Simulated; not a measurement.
# MgSe: LDA, GGA and meta-GGA on one cell, part 2 of 2

How much do pressure and electronic structure of MgSe hang on the functional? The cell is held and solved under LDA, PBEsol, r²SCAN. Some runs scale the volume too.

Several functionals; a database cell (COD). Earlier steps stand in the parts before.

### 7 PBEsol, PAW

The COD entry's cell or inner coordinates are ideal or old and differ from later refinements, so a difference from it is no clean test against experiment.

Contents of input.yaml:

```yaml
crystal:
  lattice:
    - [0.0, 2.7255, 2.7255]
    - [2.7255, 0.0, 2.7255]
    - [2.7255, 2.7255, 0.0]
  atoms:
    - { symbol: Mg, position: [0.0, 0.0, 0.0] }
    - { symbol: Se, position: [0.5, 0.5, 0.5] }
kpoints:
  mp_grid: { grid: [8, 8, 8] }
  band_path:
    path:
      - [0.0, 0.0, 0.0]
      - [0.5, 0.0, 0.5]
      - [0.625, 0.25, 0.625]
      - [0.375, 0.375, 0.75]
      - [0.0, 0.0, 0.0]
      - [0.5, 0.5, 0.5]
      - [0.5, 0.25, 0.75]
      - [0.5, 0.0, 0.5]
    npoints: 5
scf:
  occupations: { method: fermi_dirac, width: 0.02 }
hamiltonian:
  xc: pbesol
  pseudopotentials: { kind: paw }
output:
  forces: true
  stress: true
  eigenvalues: true
  efg: { contact_densities: true }
```

Log (excerpt; [...] marks lines left out):

```text
[...]
Pseudopotentials: kind: paw
Pseudopotential: Mg, paw, valence charge 10, recommended cutoff 420 eV (normal)
Pseudopotential: Se, paw, valence charge 16, recommended cutoff 420 eV (normal)
Functional definition: PBEsol
[...]
Crystal: 2 atoms, lattice volume = 40.492 Å³
Basis set: ecut = 420 eV, 749 PW (Γ), exchange–correlation on 54×54×54 points (8 copies of the dense FFT grid, shifted against one another)
Bands: 17, of which v1, the nominal top of the filled ones, is band 13 counted from 1 (12 counted from 0)
Symmetry: 48 space group operations
Space group: Fm-3m (ITA 225), of the structure as read, at distance tolerance 3.4e-5 Å
k-points: 29 of 512
[...]
SCF iter   1: F=—  HF=-7338.785133 eV  |F-HF|=—  |Δ(HF+E_count)|=         —  Δρ=2.51e-3  dr2=3.06e-3  ethr=1.77e-3  ⟨swp⟩=6.0  Hψ=2378  notcnv=0
[...]
  atom   1  Mg    -0.00000000     0.00000000     0.00000000
  atom   2  Se    -0.00000000     0.00000000     0.00000000
[...]
--- Stress (GPa, compression-positive) ---
       -0.045534       0.000000      -0.000000
        0.000000      -0.045534      -0.000000
       -0.000000       0.000000      -0.045534
  P = ⅓ Tr σ = -0.0455 GPa (-0.455 kbar)
--- PAW observables at the nuclei: V_zz in 10²¹ V/m², potentials from the cell's mean, atoms counted from 1 ---
  atom   1  Mg V_zz =    +0.000000   η = 0.0000   by run symmetry: forbidden
            electrostatic potential = -1101.339302 V   contact ρ = 7762.454417 e/Å³
  atom   2  Se V_zz =    +0.000000   η = 0.0000   by run symmetry: forbidden
            electrostatic potential = -4709.982962 V   contact ρ = 262386.841562 e/Å³
--- Band table (eV; the first three rows and the last of 29) ---
  k-point 0: bands = ["-67.2600", "-38.5898", "-38.5898", "-38.5834", "-38.5834", "-38.5834", "-34.2003", "-34.2003", "-34.2003", "-5.2974", "7.6755", "7.6755", "7.6755", "10.1745", "15.0304", "15.0304", "15.0304"]
[...]
```

Run time: 3.8 s. Hardware: 1 thread, shared host.

Read from it: pressure -0.05 GPa; gap 1.77 eV, indirect from Γ to X.

### 8 PBEsol, LAPW, volume × 0.96

Contents of input.yaml:

```yaml
crystal:
  lattice:
    - [0.0, 2.6886644034, 2.6886644034]
    - [2.6886644034, 0.0, 2.6886644034]
    - [2.6886644034, 2.6886644034, 0.0]
  atoms:
    - { symbol: Mg, position: [0.0, 0.0, 0.0] }
    - { symbol: Se, position: [0.5, 0.5, 0.5] }
kpoints:
  mp_grid: { grid: [8, 8, 8] }
scf:
  occupations: { method: fermi_dirac, width: 0.02 }
hamiltonian:
  xc: pbesol
  pseudopotentials: { kind: all_electron, lapw: { basis_error: 0.0005 } }
output:
  forces: true
  stress: true
  eigenvalues: true
```

Log (excerpt; [...] marks lines left out):

```text
LAPW: plane waves up to 7.572 Å⁻¹, error target 5.0e-4 eV per atom; small_component_spin mean_spin; Mg in spheres of 1.278 Å, 10 of its electrons in bands, Dirac shells []; Se in spheres of 1.411 Å, 24 of its electrons in bands, Dirac shells []
[...]
Pseudopotentials: kind: all_electron
Pseudopotential: Mg, LAPW, valence charge 10, Koelling and Harmon's equation, gaussian nucleus
Pseudopotential: Se, LAPW, valence charge 24, Koelling and Harmon's equation, gaussian nucleus
Functional definition: PBEsol
[...]
Crystal: 2 atoms, lattice volume = 38.872 Å³
Basis set: ecut = 218.44801261072712 eV, 283 PW (Γ), exchange–correlation at level 2
Bands: 21, of which v1, the nominal top of the filled ones, is band 17 counted from 1 (16 counted from 0)
Symmetry: 48 space group operations
Space group: Fm-3m (ITA 225), of the structure as read, at distance tolerance 3.4e-5 Å
k-points: 29 of 512
[...]
SCF iter   1: F=—  HF=-71523.227634 eV  |F-HF|=—  |Δ(HF+E_count)|=         —  Δρ=3.00e-2  dr2=6.30e-1  ethr=1.85e-3  ⟨swp⟩=2.0  Hψ=4001  notcnv=0
[...]
the basis was enlarged: its passes take 223.1 KiB over the memory plan, 1 of 1 planned eigensolver slots
[...]
SCF iter   7: F=-71522.968238 eV  HF=-71522.968238 eV  |F-HF|=4.22e-10  |Δ(HF+E_count)|=   5.34e-8  Δρ=9.89e-7  dr2=2.81e-10  ethr=1.23e-10  ⟨swp⟩=2.8  Hψ=1785  notcnv=0
[...]
SCF converged after 7 iterations
Free energy (F): -71522.968238 eV
[...]
E sigma→0 (E₀):  -71522.968238 eV
Fermi energy:    9.355657 eV
[...]
--- Forces (eV/Å), atoms counted from 1 ---
  atom   1  Mg    -0.00000000     0.00000000     0.00000000
  atom   2  Se     0.00000000    -0.00000000    -0.00000000
[...]
--- Stress (GPa, compression-positive) ---
        2.810094       0.000000      -0.000000
        0.000000       2.810094       0.000000
       -0.000000       0.000000       2.810094
  P = ⅓ Tr σ = 2.8101 GPa (28.101 kbar)
--- Band table (eV; the first three rows and the last of 29) ---
[... band rows left out ...]
[...]
```

It took 5.5 s on 1 thread, shared host.

Read from it: pressure 2.81 GPa; gap on the k mesh 1.84 eV.

### 9 PBEsol, PAW, volume × 0.96

input.yaml, as its differences from that of step 8:

```diff
@@ -14,3 +14,3 @@
   xc: pbesol
-  pseudopotentials: { kind: all_electron, lapw: { basis_error: 0.0005 } }
+  pseudopotentials: { kind: paw }
 output:
@@ -19 +19,2 @@
   eigenvalues: true
+  efg: { contact_densities: true }
```

Log (excerpt; [...] marks lines left out):

```text
[...]
Pseudopotentials: kind: paw
Pseudopotential: Mg, paw, valence charge 10, recommended cutoff 420 eV (normal)
Pseudopotential: Se, paw, valence charge 16, recommended cutoff 420 eV (normal)
Functional definition: PBEsol
[...]
Crystal: 2 atoms, lattice volume = 38.872 Å³
Basis set: ecut = 420 eV, 749 PW (Γ), exchange–correlation on 54×54×54 points (8 copies of the dense FFT grid, shifted against one another)
Bands: 17, of which v1, the nominal top of the filled ones, is band 13 counted from 1 (12 counted from 0)
Symmetry: 48 space group operations
Space group: Fm-3m (ITA 225), of the structure as read, at distance tolerance 3.4e-5 Å
k-points: 29 of 512
[...]
SCF iter   1: F=—  HF=-7338.771551 eV  |F-HF|=—  |Δ(HF+E_count)|=         —  Δρ=2.62e-3  dr2=2.91e-3  ethr=1.77e-3  ⟨swp⟩=6.0  Hψ=2380  notcnv=0
[...]
  atom   1  Mg    -0.00000000    -0.00000000     0.00000000
  atom   2  Se     0.00000000     0.00000000     0.00000000
[...]
--- Stress (GPa, compression-positive) ---
        2.821843      -0.000000       0.000000
        0.000000       2.821843       0.000000
       -0.000000      -0.000000       2.821843
  P = ⅓ Tr σ = 2.8218 GPa (28.218 kbar)
--- PAW observables at the nuclei: V_zz in 10²¹ V/m², potentials from the cell's mean, atoms counted from 1 ---
  atom   1  Mg V_zz =    -0.000000   η = 0.0000   by run symmetry: forbidden
            electrostatic potential = -1101.984404 V   contact ρ = 7762.543592 e/Å³
  atom   2  Se V_zz =    -0.000000   η = 0.0000   by run symmetry: forbidden
            electrostatic potential = -4710.508419 V   contact ρ = 262385.902044 e/Å³
--- Band table (eV; the first three rows and the last of 29) ---
  k-point 0: bands = ["-66.6581", "-38.0942", "-38.0942", "-38.0870", "-38.0870", "-38.0870", "-33.5993", "-33.5993", "-33.5993", "-4.9922", "8.2158", "8.2158", "8.2158", "10.9929", "15.5546", "15.5546", "15.5546"]
[...]
```

Wall time 2.8 s (1 thread, shared host).

In short: pressure 2.82 GPa; gap on the k mesh 1.84 eV.

### 10 r²SCAN, LAPW

Contents of input.yaml:

```yaml
crystal:
  lattice:
    - [0.0, 2.7255, 2.7255]
    - [2.7255, 0.0, 2.7255]
    - [2.7255, 2.7255, 0.0]
  atoms:
    - { symbol: Mg, position: [0.0, 0.0, 0.0] }
    - { symbol: Se, position: [0.5, 0.5, 0.5] }
kpoints:
  mp_grid: { grid: [8, 8, 8] }
  band_path:
    path:
      - [0.0, 0.0, 0.0]
      - [0.5, 0.0, 0.5]
      - [0.625, 0.25, 0.625]
      - [0.375, 0.375, 0.75]
      - [0.0, 0.0, 0.0]
      - [0.5, 0.5, 0.5]
      - [0.5, 0.25, 0.75]
      - [0.5, 0.0, 0.5]
    npoints: 5
scf:
  occupations: { method: fermi_dirac, width: 0.02 }
hamiltonian:
  xc: r2scan
  pseudopotentials: { kind: all_electron, lapw: { basis_error: 0.0005 } }
output:
  forces: true
  stress: true
  eigenvalues: true
```

Log (excerpt; [...] marks lines left out):

```text
LAPW: plane waves up to 7.429 Å⁻¹, error target 5.0e-4 eV per atom; small_component_spin mean_spin; Mg in spheres of 1.297 Å, 10 of its electrons in bands, Dirac shells []; Se in spheres of 1.429 Å, 24 of its electrons in bands, Dirac shells []
[...]
Pseudopotentials: kind: all_electron
Pseudopotential: Mg, LAPW, valence charge 10, Koelling and Harmon's equation, gaussian nucleus
Pseudopotential: Se, LAPW, valence charge 24, Koelling and Harmon's equation, gaussian nucleus
Functional definition: r2SCAN
[...]
Crystal: 2 atoms, lattice volume = 40.492 Å³
Basis set: ecut = 210.2923470391069 eV, 283 PW (Γ), exchange–correlation at level 3
Bands: 21, of which v1, the nominal top of the filled ones, is band 17 counted from 1 (16 counted from 0)
Symmetry: 48 space group operations
Space group: Fm-3m (ITA 225), of the structure as read, at distance tolerance 3.4e-5 Å
k-points: 29 of 512
[...]
the search or the solves at the SCF's close seem to have found levels that the self-consistency loop had missed (the run counts 1). By its estimate they hold under 1e-12 electrons; where the run keeps them, the occupations were computed again with them
NSCF: frozen V_eff on 36 k-points
SCF converged after 7 iterations
Free energy (F): -71594.110031 eV
[...]
E sigma→0 (E₀):  -71594.110031 eV
Fermi energy:    8.964427 eV
[...]
--- Forces (eV/Å), atoms counted from 1 ---
  atom   1  Mg    -0.00000000     0.00000000     0.00000000
  atom   2  Se     0.00000000    -0.00000000    -0.00000000
[...]
--- Stress (GPa, compression-positive) ---
        0.766123       0.000000      -0.000000
        0.000000       0.766123      -0.000000
       -0.000000      -0.000000       0.766123
  P = ⅓ Tr σ = 0.7661 GPa (7.661 kbar)
--- Band table (eV; the first three rows and the last of 29) ---
[... band rows left out ...]
[...]
```

Wall time 10 s (1 thread, shared host).

In short: pressure 0.77 GPa; gap 2.50 eV, indirect from Γ to X.

### 11 r²SCAN, PAW

input.yaml, as its differences from that of step 10:

```diff
@@ -25,3 +25,3 @@
   xc: r2scan
-  pseudopotentials: { kind: all_electron, lapw: { basis_error: 0.0005 } }
+  pseudopotentials: { kind: paw }
 output:
@@ -30 +30,2 @@
   eigenvalues: true
+  efg: { contact_densities: true }
```

Log (excerpt; [...] marks lines left out):

```text
[...]
Pseudopotentials: kind: paw
Pseudopotential: Mg, paw, valence charge 10, recommended cutoff 500 eV (meta_gga)
Pseudopotential: Se, paw, valence charge 16, recommended cutoff 500 eV (meta_gga)
Functional definition: r2SCAN
[...]
Crystal: 2 atoms, lattice volume = 40.492 Å³
Basis set: ecut = 500 eV, 965 PW (Γ), exchange–correlation on 120×120×120 points (64 copies of the dense FFT grid, shifted against one another)
Bands: 17, of which v1, the nominal top of the filled ones, is band 13 counted from 1 (12 counted from 0)
Symmetry: 48 space group operations
Space group: Fm-3m (ITA 225), of the structure as read, at distance tolerance 3.4e-5 Å
k-points: 29 of 512
[...]
SCF iter   1: F=—  HF=-7407.413672 eV  |F-HF|=—  |Δ(HF+E_count)|=         —  Δρ=6.56e-3  dr2=1.23e-2  dr2_τ=7.58e-3  ethr=1.77e-3  ⟨swp⟩=6.0  Hψ=2442  notcnv=0
[...]
  atom   1  Mg    -0.00000000     0.00000000     0.00000000
  atom   2  Se     0.00000000    -0.00000000    -0.00000000
[...]
--- Stress (GPa, compression-positive) ---
        0.788529      -0.000000      -0.000000
        0.000000       0.788529      -0.000000
       -0.000000       0.000000       0.788529
  P = ⅓ Tr σ = 0.7885 GPa (7.885 kbar)
--- PAW observables at the nuclei: V_zz in 10²¹ V/m², potentials from the cell's mean, atoms counted from 1 ---
  atom   1  Mg V_zz =    -0.000000   η = 0.0000   by run symmetry: forbidden
            electrostatic potential = -1102.245857 V   contact ρ = 7782.110353 e/Å³
  atom   2  Se V_zz =    -0.000000   η = 0.0000   by run symmetry: forbidden
            electrostatic potential = -4710.721544 V   contact ρ = 262645.450142 e/Å³
--- Band table (eV; the first three rows and the last of 29) ---
  k-point 0: bands = ["-70.7025", "-39.3475", "-39.3475", "-39.3400", "-39.3400", "-39.3400", "-35.8006", "-35.8006", "-35.8006", "-5.8776", "7.5118", "7.5118", "7.5118", "11.0347", "15.5380", "15.5380", "15.5380"]
[...]
```

Run time: 7.1 s. Hardware: 1 thread, shared host.

Read from it: pressure 0.79 GPa; gap 2.50 eV, indirect from Γ to X.

### 12 r²SCAN, LAPW, volume × 0.96

Contents of input.yaml:

```yaml
crystal:
  lattice:
    - [0.0, 2.6886644034, 2.6886644034]
    - [2.6886644034, 0.0, 2.6886644034]
    - [2.6886644034, 2.6886644034, 0.0]
  atoms:
    - { symbol: Mg, position: [0.0, 0.0, 0.0] }
    - { symbol: Se, position: [0.5, 0.5, 0.5] }
kpoints:
  mp_grid: { grid: [8, 8, 8] }
scf:
  occupations: { method: fermi_dirac, width: 0.02 }
hamiltonian:
  xc: r2scan
  pseudopotentials: { kind: all_electron, lapw: { basis_error: 0.0005 } }
output:
  forces: true
  stress: true
  eigenvalues: true
```

Log (excerpt; [...] marks lines left out):

```text
LAPW: plane waves up to 7.570 Å⁻¹, error target 5.0e-4 eV per atom; small_component_spin mean_spin; Mg in spheres of 1.278 Å, 10 of its electrons in bands, Dirac shells []; Se in spheres of 1.411 Å, 24 of its electrons in bands, Dirac shells []
[...]
Pseudopotentials: kind: all_electron
Pseudopotential: Mg, LAPW, valence charge 10, Koelling and Harmon's equation, gaussian nucleus
Pseudopotential: Se, LAPW, valence charge 24, Koelling and Harmon's equation, gaussian nucleus
Functional definition: r2SCAN
[...]
Crystal: 2 atoms, lattice volume = 38.872 Å³
Basis set: ecut = 218.35828566872527 eV, 283 PW (Γ), exchange–correlation at level 3
Bands: 21, of which v1, the nominal top of the filled ones, is band 17 counted from 1 (16 counted from 0)
Symmetry: 48 space group operations
Space group: Fm-3m (ITA 225), of the structure as read, at distance tolerance 3.4e-5 Å
k-points: 29 of 512
[...]
the basis was enlarged: its passes take 959.4 KiB over the memory plan, 1 of 1 planned eigensolver slots
[...]
SCF iter   7: F=-71594.087291 eV  HF=-71594.087291 eV  |F-HF|=5.38e-9  |Δ(HF+E_count)|=   5.91e-8  Δρ=3.01e-6  dr2=4.03e-9  dr2_τ=6.55e-9  ethr=2.53e-10  ⟨swp⟩=3.0  Hψ=1812  notcnv=0
[...]
SCF converged after 7 iterations
Free energy (F): -71594.087291 eV
[...]
E sigma→0 (E₀):  -71594.087291 eV
Fermi energy:    9.547701 eV
[...]
--- Forces (eV/Å), atoms counted from 1 ---
  atom   1  Mg    -0.00000000     0.00000000    -0.00000000
  atom   2  Se     0.00000000    -0.00000000     0.00000000
[...]
--- Stress (GPa, compression-positive) ---
        3.841910      -0.000000      -0.000000
       -0.000000       3.841910       0.000000
       -0.000000       0.000000       3.841910
  P = ⅓ Tr σ = 3.8419 GPa (38.419 kbar)
--- Band table (eV; the first three rows and the last of 29) ---
[... band rows left out ...]
[...]
```

It took 7.6 s on 1 thread, shared host.

In short: pressure 3.84 GPa; gap on the k mesh 2.57 eV.

### 13 r²SCAN, PAW, volume × 0.96

input.yaml, as its differences from that of step 12:

```diff
@@ -14,3 +14,3 @@
   xc: r2scan
-  pseudopotentials: { kind: all_electron, lapw: { basis_error: 0.0005 } }
+  pseudopotentials: { kind: paw }
 output:
@@ -19 +19,2 @@
   eigenvalues: true
+  efg: { contact_densities: true }
```

Log (excerpt; [...] marks lines left out):

```text
[...]
Pseudopotentials: kind: paw
Pseudopotential: Mg, paw, valence charge 10, recommended cutoff 500 eV (meta_gga)
Pseudopotential: Se, paw, valence charge 16, recommended cutoff 500 eV (meta_gga)
Functional definition: r2SCAN
[...]
Crystal: 2 atoms, lattice volume = 38.872 Å³
Basis set: ecut = 500 eV, 965 PW (Γ), exchange–correlation on 120×120×120 points (64 copies of the dense FFT grid, shifted against one another)
Bands: 17, of which v1, the nominal top of the filled ones, is band 13 counted from 1 (12 counted from 0)
Symmetry: 48 space group operations
Space group: Fm-3m (ITA 225), of the structure as read, at distance tolerance 3.4e-5 Å
k-points: 29 of 512
[...]
SCF iter   1: F=—  HF=-7407.384880 eV  |F-HF|=—  |Δ(HF+E_count)|=         —  Δρ=6.64e-3  dr2=1.19e-2  dr2_τ=8.69e-3  ethr=1.77e-3  ⟨swp⟩=6.1  Hψ=2444  notcnv=0
[...]
  atom   1  Mg    -0.00000000     0.00000000     0.00000000
  atom   2  Se     0.00000000     0.00000000     0.00000000
[...]
--- Stress (GPa, compression-positive) ---
        3.865696       0.000000       0.000000
       -0.000000       3.865696       0.000000
       -0.000000       0.000000       3.865696
  P = ⅓ Tr σ = 3.8657 GPa (38.657 kbar)
--- PAW observables at the nuclei: V_zz in 10²¹ V/m², potentials from the cell's mean, atoms counted from 1 ---
  atom   1  Mg V_zz =    -0.000000   η = 0.0000   by run symmetry: forbidden
            electrostatic potential = -1102.899777 V   contact ρ = 7782.223094 e/Å³
  atom   2  Se V_zz =    -0.000000   η = 0.0000   by run symmetry: forbidden
            electrostatic potential = -4711.248383 V   contact ρ = 262644.738687 e/Å³
--- Band table (eV; the first three rows and the last of 29) ---
  k-point 0: bands = ["-70.0918", "-38.8537", "-38.8537", "-38.8454", "-38.8454", "-38.8454", "-35.1915", "-35.1915", "-35.1915", "-5.5807", "8.0520", "8.0520", "8.0520", "11.8794", "16.0590", "16.0590", "16.0590"]
[...]
```

Run time: 5.8 s. Hardware: 1 thread, shared host.

This run gives: pressure 3.87 GPa; gap on the k mesh 2.57 eV.

### 14 Functionals side by side

| run | pressure (GPa) | gap on the k mesh (eV) | SCF cycles, all passes |
| --- | --- | --- | --- |
| LDA, LAPW | -2.10 | 1.66 | 7 |
| LDA, PAW | -2.13 | 1.66 | 6 |
| LDA, LAPW, volume × 0.96 | 0.58 | 1.73 | 7 |
| LDA, PAW, volume × 0.96 | 0.55 | 1.73 | 6 |
| PBEsol, LAPW | -0.06 | 1.77 | 7 |
| PBEsol, PAW | -0.05 | 1.77 | 6 |
| PBEsol, LAPW, volume × 0.96 | 2.81 | 1.84 | 7 |
| PBEsol, PAW, volume × 0.96 | 2.82 | 1.84 | 6 |
| r²SCAN, LAPW | 0.77 | 2.50 | 7 |
| r²SCAN, PAW | 0.79 | 2.50 | 6 |
| r²SCAN, LAPW, volume × 0.96 | 3.84 | 2.57 | 7 |
| r²SCAN, PAW, volume × 0.96 | 3.87 | 2.57 | 6 |

Highest filled and lowest empty level at the labelled points (eV from each run's valence-band top):

| point | LDA top | LDA bottom | PBEsol top | PBEsol bottom | r²SCAN top | r²SCAN bottom |
| --- | --- | --- | --- | --- | --- | --- |
| Γ | 0.00 | 2.38 | 0.00 | 2.50 | 0.00 | 3.53 |
| X | -1.79 | 1.66 | -1.80 | 1.77 | -1.82 | 2.50 |
| U | -1.44 | 2.92 | -1.45 | 3.00 | -1.47 | 3.71 |
| K | -1.44 | 2.92 | -1.45 | 3.00 | -1.47 | 3.71 |
| Γ | 0.00 | 2.38 | 0.00 | 2.50 | 0.00 | 3.53 |
| L | -0.58 | 3.71 | -0.59 | 3.71 | -0.61 | 4.54 |
| W | -2.58 | 4.43 | -2.57 | 4.53 | -2.51 | 5.20 |
| X | -1.79 | 1.66 | -1.80 | 1.77 | -1.82 | 2.50 |

### 15 Summary of results

The summary covers parts 1 to 2.

| quantity | value |
| --- | --- |
| pressure, LDA (LAPW) | -2.10 GPa |
| pressure, PBEsol (LAPW) | -0.06 GPa |
| pressure, r²SCAN (LAPW) | 0.77 GPa |
| pressure, LDA, LAPW, volume × 0.96 | 0.58 GPa |
| pressure, PBEsol, LAPW, volume × 0.96 | 2.81 GPa |
| pressure, r²SCAN, LAPW, volume × 0.96 | 3.84 GPa |
| gap, LDA | 1.66 eV |
| gap, PBEsol | 1.77 eV |
| gap, r²SCAN | 2.50 eV |

LAPW pressures run LDA (-2.1 GPa) < PBEsol (-0.1 GPa) < r²SCAN (0.8 GPa); a lower pressure means a smaller equilibrium volume. Gaps: LDA 1.66, PBEsol 1.77, r²SCAN 2.50 eV. These are Kohn-Sham gaps; semilocal ones mostly lie below the measured gap. A straight line through the two LDA volumes puts zero pressure near 19.61 Å³/atom. A straight line through the two PBEsol volumes puts zero pressure near 20.23 Å³/atom. A straight line through the two r²SCAN volumes puts zero pressure near 20.45 Å³/atom. Over the pairs set side by side here (LDA, LDA, PBEsol, PBEsol, r²SCAN, r²SCAN), PAW stays within 0.03 GPa of LAPW.

Hardware for the timed runs behind this: one thread of Arm Neoverse V1 (where recorded). Some machines were shared, and the program was a development build.
